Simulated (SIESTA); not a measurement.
RuW: equation of state with LDA

RuW:

```
W Ru
1.0
     2.76681    0.00000    0.00000
    -1.38340    2.39613    0.00000
     0.00000    0.00000    4.46224
W Ru
1 1
Direct
  0.66667 0.33333 0.00000
  0.00000 0.00000 0.50000
```

The cell comes from a database or a generator and needn't be the stable form of this composition.

```json
{
 "Program": "SIESTA 5.4.2",
 "Task": "equation of state",
 "Functional": "LDA",
 "Potentials or basis": "PseudoDojo 0.4 standard (LDA files)",
 "Basis": "DZP (energy shift 0.003 Ry; two zetas on semicore shells)",
 "Grid cutoff": "800 Ry",
 "Energy shift": "0.003 Ry",
 "k mesh": "11 × 11 × 6",
 "Occupations": "fermi-dirac, width 0.05 eV",
 "Spin": "no spin polarisation"
}
```

- Equilibrium volume: 14.44 Å³/atom
- Bulk modulus at fixed shape and positions: 348 GPa
- Pressure derivative of the bulk modulus: 4.7

Energy against volume, from the lowest point:
```csv
volume (Å³/atom),energy (meV/atom)
13.904,22.69
14.200,4.14
14.496,0.00
14.791,8.78
15.087,29.01
15.383,59.42
15.679,98.93
```

All runs of the series together: 9.4 min on 1 thread of Intel(R) Xeon(R) 6975P-C (Granite Rapids) (shared host).

Caveat: short orbitals over semicore shells can move pressures by several GPa; the cell was scaled at fixed shape and fractional positions, which overstates the stiffness of a crystal with free parameters, most of all of layers and chains; the basis of atomic orbitals isn't converged, which shifts pressures, moduli and gaps. Spin-orbit coupling is left out, which matters for the levels of W.
